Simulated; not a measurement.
# Be: stress in a strained cell

Be is deformed so: equal xx and yy strain of +2 %. What stress and forces result, by LAPW, PAW and all-electron datasets made for the crystal?

Computed with an electronic-structure code (DFT PBE, scalar-relativistic, unless a step's input says otherwise).

### Step 1. Starting point

The structure is tetragonal, space group P4_2/mnm (No. 136). Conventional cell: a = 3.747 Å, b = 3.747 Å, c = 2.281 Å, α = 90.00°, β = 90.00°, γ = 90.00°. Be (site symmetry m2m) has 11 Be at 2.15 to 2.28 Å as nearest neighbours.

Coordinates:

```
Be
1.0
     3.74681    0.00000    0.00000
     0.00000    3.74681    0.00000
     0.00000    0.00000    2.28128
Be
4
Cartesian
  1.1143 1.1143 0.0000
  2.6325 2.6325 0.0000
  0.7591 2.9877 1.1406
  2.9877 0.7591 1.1406
```

Atoms are numbered in the order of the input: Be1, Be2, Be3, Be4.

### Step 2. The deformed structure

Space group P4_2/mnm before, P4_2/mnm after.

### Step 3. LAPW, all electrons

Contents of input.yaml:

```yaml
crystal:
  lattice:
    - [3.82175028, 0.0, 0.0]
    - [0.0, 3.82175028, 0.0]
    - [0.0, 0.0, 2.28128]
  atoms:
    - { symbol: Be, position: [0.297408, 0.297408, 0.0] }
    - { symbol: Be, position: [0.702592, 0.702592, 0.0] }
    - { symbol: Be, position: [0.202592, 0.797408, 0.5] }
    - { symbol: Be, position: [0.797408, 0.202592, 0.5] }
kpoints:
  mp_grid: { grid: [9, 9, 14] }
  band_path:
    path:
      - [0.0, 0.0, 0.0]
      - [0.0, 0.5, 0.0]
      - [0.5, 0.5, 0.0]
      - [0.0, 0.0, 0.0]
      - [0.0, 0.0, 0.5]
      - [0.0, 0.5, 0.5]
      - [0.5, 0.5, 0.5]
      - [0.0, 0.0, 0.5]
      - [0.0, 0.5, 0.0]
    npoints: 5
scf:
  occupations: { method: fermi_dirac, width: 0.05 }
hamiltonian:
  xc: pbe
  pseudopotentials: { kind: all_electron, lapw: { basis_error: 0.001 } }
output:
  forces: true
  stress: true
  eigenvalues: true
```

The run is started by

```console
$ dft run input.yaml --threads 1 --pin off --max-ram 6144MiB --backend cpu --events-out ev --progress --plain --runs-dir out
```

What it wrote, shortened:

```text
LAPW: plane waves up to 6.227 Å⁻¹, error target 1.0e-3 eV per atom; small_component_spin mean_spin; Be in spheres of 1.095 Å, 4 of its electrons in bands, Dirac shells []
[...]
Pseudopotentials: kind: all_electron
Pseudopotential: Be, LAPW, valence charge 4, Koelling and Harmon's equation, gaussian nucleus
Functional definition: PBE
[...]
Crystal: 4 atoms, lattice volume = 33.320 Å³
Basis set: ecut = 147.72203909227576 eV, 137 PW (Γ), exchange–correlation at level 2
Bands: 12, of which v1, the nominal top of the filled ones, is band 8 counted from 1 (7 counted from 0)
Symmetry: 16 space group operations
Space group: P42/mnm (ITA 136), of the structure as read, at distance tolerance 3.2e-5 Å
k-points: 120 of 1134
[...]
SCF iter   1: F=—  HF=-1607.451884 eV  |F-HF|=—  |Δ(HF+E_count)|=         —  Δρ=1.40e-2  dr2=6.47e-2  ethr=4.05e-4  ⟨swp⟩=2.8  Hψ=13299  notcnv=0
[...]
the basis was enlarged: its passes take 102.7 KiB over the memory plan, 1 of 1 planned eigensolver slots
SCF iter   5: F=-1607.416033 eV  HF=-1607.416033 eV  |F-HF|=2.74e-9  |Δ(HF+E_count)|=   2.10e-7  Δρ=2.27e-6  dr2=1.09e-9  ethr=1.30e-8  ⟨swp⟩=2.0  Hψ=3377  notcnv=0
[...]
NSCF: frozen V_eff on 41 k-points
SCF converged after 5 iterations
Free energy (F): -1607.416033 eV
[...]
E sigma→0 (E₀):  -1607.413863 eV
Entropy (-TS):   -0.004340 eV (-1.085 meV/atom)
Fermi energy:    7.942831 eV
[...]
--- Forces (eV/Å), atoms counted from 1 ---
  atom   1  Be     0.06946766     0.06946766     0.00000000
  atom   2  Be    -0.06946766    -0.06946766     0.00000000
  atom   3  Be    -0.06946766     0.06946766     0.00000000
  atom   4  Be     0.06946766    -0.06946766     0.00000000
[...]
--- Stress (GPa, compression-positive) ---
       -4.624114       0.000000       0.000000
        0.000000      -4.624114       0.000000
        0.000000       0.000000      -3.572810
  P = ⅓ Tr σ = -4.2737 GPa (-42.737 kbar)
--- Band table (eV; the first three rows and the last of 120) ---
  k-point 0: bands = ["-92.0753", "-92.0552", "-92.0552", "-92.0466", "-2.9457", "3.0896", "3.6761", "6.7886", "6.7886", "12.4313", "12.4313", "15.0683"]
[...]
```

It took 4.6 s on 1 thread of Intel Xeon 6975P-C (Granite Rapids), shared host; peak memory 0.31 GiB.

Read from it: pressure -4.27 GPa; no gap; largest force 0.098 eV/Å.

### Step 4. PAW on the default files

Contents of input.yaml:

```yaml
crystal:
  lattice:
    - [3.82175028, 0.0, 0.0]
    - [0.0, 3.82175028, 0.0]
    - [0.0, 0.0, 2.28128]
  atoms:
    - { symbol: Be, position: [0.297408, 0.297408, 0.0] }
    - { symbol: Be, position: [0.702592, 0.702592, 0.0] }
    - { symbol: Be, position: [0.202592, 0.797408, 0.5] }
    - { symbol: Be, position: [0.797408, 0.202592, 0.5] }
kpoints:
  mp_grid: { grid: [9, 9, 14] }
scf:
  occupations: { method: fermi_dirac, width: 0.05 }
hamiltonian:
  xc: pbe
  pseudopotentials: { kind: paw }
output:
  forces: true
  stress: true
  eigenvalues: true
  efg: { contact_densities: true }
```

The run is started by

```console
$ dft run input.yaml --threads 1 --pin off --max-ram 6144MiB --backend cpu --events-out ev --progress --plain --runs-dir out
```

What it wrote, shortened:

```text
[...]
Pseudopotentials: kind: paw
Pseudopotential: Be, paw, valence charge 2, recommended cutoff 420 eV (normal)
Functional definition: PBE
[...]
Crystal: 4 atoms, lattice volume = 33.320 Å³
Basis set: ecut = 420 eV, 655 PW (Γ), exchange–correlation on 54×54×32 points (8 copies of the dense FFT grid, shifted against one another)
Bands: 8, of which v1, the nominal top of the filled ones, is band 4 counted from 1 (3 counted from 0)
Symmetry: 16 space group operations
Space group: P42/mnm (ITA 136), of the structure as read, at distance tolerance 3.2e-5 Å
k-points: 120 of 1134
[...]
SCF iter   1: F=—  HF=-370.825081 eV  |F-HF|=—  |Δ(HF+E_count)|=         —  Δρ=1.51e-3  dr2=4.92e-4  ethr=1.77e-3  ⟨swp⟩=5.8  Hψ=7135  notcnv=0
[...]
        0.000000      -4.602543       0.000000
        0.000000       0.000000      -3.561619
  P = ⅓ Tr σ = -4.2556 GPa (-42.556 kbar)
--- PAW observables at the nuclei: V_zz in 10²¹ V/m², potentials from the cell's mean, atoms counted from 1 ---
  atom   1  Be V_zz =    +0.147037   η = 0.1672   by run symmetry: allowed
            electrostatic potential = -241.948237 V   contact ρ = 238.548956 e/Å³
  atom   2  Be V_zz =    +0.147037   η = 0.1672   by run symmetry: allowed
            electrostatic potential = -241.948237 V   contact ρ = 238.548956 e/Å³
  atom   3  Be V_zz =    +0.147037   η = 0.1672   by run symmetry: allowed
            electrostatic potential = -241.948237 V   contact ρ = 238.548956 e/Å³
  atom   4  Be V_zz =    +0.147037   η = 0.1672   by run symmetry: allowed
            electrostatic potential = -241.948237 V   contact ρ = 238.548956 e/Å³
--- Band table (eV; the first three rows and the last of 120) ---
  k-point 0: bands = ["-3.4126", "2.6236", "3.2100", "6.3223", "6.3223", "11.9621", "11.9621", "14.6001"]
[...]
```

It took 1.3 s on 1 thread of Intel Xeon 6975P-C (Granite Rapids), shared host; peak memory 0.35 GiB.

Result: pressure -4.26 GPa; no gap; largest force 0.098 eV/Å; Vzz Be1 0.15 (η = 0.17) (10²¹ V/m²).

### Step 5. Datasets made for this crystal

Edit input.yaml of step 4 so:

```diff
@@ -16,3 +16,3 @@
   xc: pbe
-  pseudopotentials: { kind: paw }
+  pseudopotentials: { kind: all_electron, datasets: crystal }
 output:
```

The run is started by

```console
$ dft run input.yaml --threads 1 --pin off --max-ram 6144MiB --backend cpu --events-out ev --progress --plain --runs-dir out
```

What it wrote, shortened:

```text
[...]
band count auto-derived: 9 (N_el = 8.0; filled up to band 4; 8 by the electrons, moments and atoms)
[...]
Pseudopotentials: kind: all_electron
Pseudopotential: Be, paw, valence charge 2, recommended cutoff 220 eV (normal), Koelling and Harmon's equation, gaussian nucleus
Functional definition: PBE
[...]
Crystal: 4 atoms, lattice volume = 33.320 Å³
Basis set: ecut = 220 eV, 265 PW (Γ), exchange–correlation on 40×40×24 points (8 copies of the dense FFT grid, shifted against one another)
Bands: 9, of which v1, the nominal top of the filled ones, is band 4 counted from 1 (3 counted from 0)
Symmetry: 16 space group operations
Space group: P42/mnm (ITA 136), of the structure as read, at distance tolerance 3.2e-5 Å
k-points: 120 of 1134
[...]
SCF iter   1: F=—  HF=-1606.879192 eV  |F-HF|=—  |Δ(HF+E_count)|=         —  Δρ=2.45e-2  dr2=1.06e-1  ethr=1.32e-3  ⟨swp⟩=3.9  Hψ=7404  notcnv=1
[...]
       -4.628539       0.000000       0.000000
        0.000000      -4.628539       0.000000
        0.000000       0.000000      -3.587986
  P = ⅓ Tr σ = -4.2817 GPa (-42.817 kbar)
--- PAW observables at the nuclei: V_zz in 10²¹ V/m², potentials from the cell's mean, atoms counted from 1 ---
  atom   1  Be V_zz =    +0.150893   η = 0.1717   by run symmetry: allowed
            electrostatic potential = -241.981177 V   contact ρ = 238.580907 e/Å³
  atom   2  Be V_zz =    +0.150893   η = 0.1717   by run symmetry: allowed
            electrostatic potential = -241.981177 V   contact ρ = 238.580907 e/Å³
  atom   3  Be V_zz =    +0.150893   η = 0.1717   by run symmetry: allowed
            electrostatic potential = -241.981177 V   contact ρ = 238.580907 e/Å³
  atom   4  Be V_zz =    +0.150893   η = 0.1717   by run symmetry: allowed
            electrostatic potential = -241.981177 V   contact ρ = 238.580907 e/Å³
--- Band table (eV; the first three rows and the last of 120) ---
  k-point 0: bands = ["-2.9458", "3.0895", "3.6758", "6.7885", "6.7885", "12.4309", "12.4309"]
[...]
```

Wall time 3.3 s (1 thread of Intel Xeon 6975P-C (Granite Rapids), shared host); peak memory 0.35 GiB.

Result: pressure -4.28 GPa; no gap; largest force 0.098 eV/Å; Vzz Be1 0.15 (η = 0.17) (10²¹ V/m²).

### Step 6. Stress and forces compared

Stress (GPa, compression positive):

```
          method     xx     yy     zz    yz    xz    xy
            LAPW  -4.62  -4.62  -3.57  0.00  0.00  0.00
             PAW  -4.60  -4.60  -3.56  0.00  0.00  0.00
crystal datasets  -4.63  -4.63  -3.59  0.00  0.00  0.00
```

Forces (eV/Å):

```
atom  LAPW x  LAPW y  LAPW z   PAW x   PAW y  PAW z  crystal datasets x  crystal datasets y  crystal datasets z
 Be1   0.069   0.069   0.000   0.070   0.070  0.000               0.070               0.070               0.000
 Be2  -0.069  -0.069   0.000  -0.070  -0.070  0.000              -0.070              -0.070               0.000
 Be3  -0.069   0.069   0.000  -0.070   0.070  0.000              -0.070               0.070               0.000
 Be4   0.069  -0.069   0.000   0.070  -0.070  0.000               0.070              -0.070               0.000
```

```
          method  pressure (GPa)  largest force (eV/Å)  Vzz Be1 (10²¹ V/m²)  SCF cycles, all passes
            LAPW           -4.27                 0.098                    –                       5
             PAW           -4.26                 0.098                 0.15                       6
crystal datasets           -4.28                 0.098                 0.15                       5
```

### Step 7. Summary of results

| quantity | value |
| --- | --- |
| pressure | LAPW -4.27, PAW -4.26, crystal datasets -4.28 GPa |
| largest shear or deviatoric stress (LAPW) | 0.70 GPa |

The largest part of the stress beyond the pressure is 0.70 GPa in size, in the zz component; the atoms are carried along and not relaxed. No run of the undeformed cell stands beside it, so the pressure holds what the given cell had before the change. PAW: stress within 0.02 GPa of LAPW, forces within 1 meV/Å. Crystal datasets: stress within 0.02 GPa of LAPW, forces within 1 meV/Å.
